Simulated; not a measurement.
Runs of the program on TiHg. Symmetry: P4/mmm, No. 123, tetragonal system. Conventional cell: a = 3.009 Å, b = 3.009 Å, c = 4.041 Å, α = 90.00°, β = 90.00°, γ = 90.00°. Hg (site symmetry 4/mmm) has 8 Ti at 2.93 Å and 4 Hg at 3.01 Å as nearest neighbours. Ti (site symmetry 4/mmm) is surrounded by 8 Hg at 2.93 Å and 4 Ti at 3.01 Å.

```tsv
task	level	potentials or basis	spin	cell	k mesh	cutoff (eV)	pressure (GPa)	relaxed volume (Å³/atom)
relaxation of cell and atoms	LDA	all-electron LAPW, scalar-relativistic	off	relaxed	9 × 9 × 7	-	0.0	17.31
band structure	LDA	all-electron LAPW, relativistic spinors	SOC, no magnetisation	as given	7 × 7 × 5	226	-7.8	-
relaxation of cell and atoms	BLYP	all-electron LAPW, scalar-relativistic	off	relaxed	9 × 9 × 7	-	0.0	19.79
relaxation of cell and atoms	LDA	all-electron LAPW, scalar-relativistic	off	relaxed	7 × 7 × 5	-	0.0	(a)
band structure	LDA	all-electron LAPW, scalar-relativistic	off	as given	7 × 7 × 5	225	(b)	-
relaxation of cell and atoms	PBEsol	all-electron LAPW, scalar-relativistic	off	relaxed	9 × 9 × 7	-	0.0	17.87
relaxation of cell and atoms	LDA	all-electron LAPW, relativistic spinors	SOC, no magnetisation	relaxed	7 × 7 × 5	-	0.0	17.12
```

Alike in all rows: smearing fermi-dirac 0.05 eV; basis error allowed 0.001 eV/atom.

Task: Estimate the missing entries.

Result: (a) 17.27; (b) -6.7.

Caveats: the k mesh is thin for a metal, which can move the energy by tens of meV per atom (some runs).

Not every run made on this cell is shown here.

Wall times with 2 atoms in the input: LDA band structure, 12 s; LDA cell relaxation (2 runs), 40 to 82 s each; PBEsol cell relaxation, 78 s; BLYP cell relaxation, 91 s; LDA band structure with spin-orbit coupling, 2 min; LDA cell relaxation with spin-orbit coupling, 7.5 min. They ran on one thread of Arm Neoverse V1 or Arm Neoverse V2. This isn't a like-for-like benchmark. The hosts were shared, and the program was a development build.
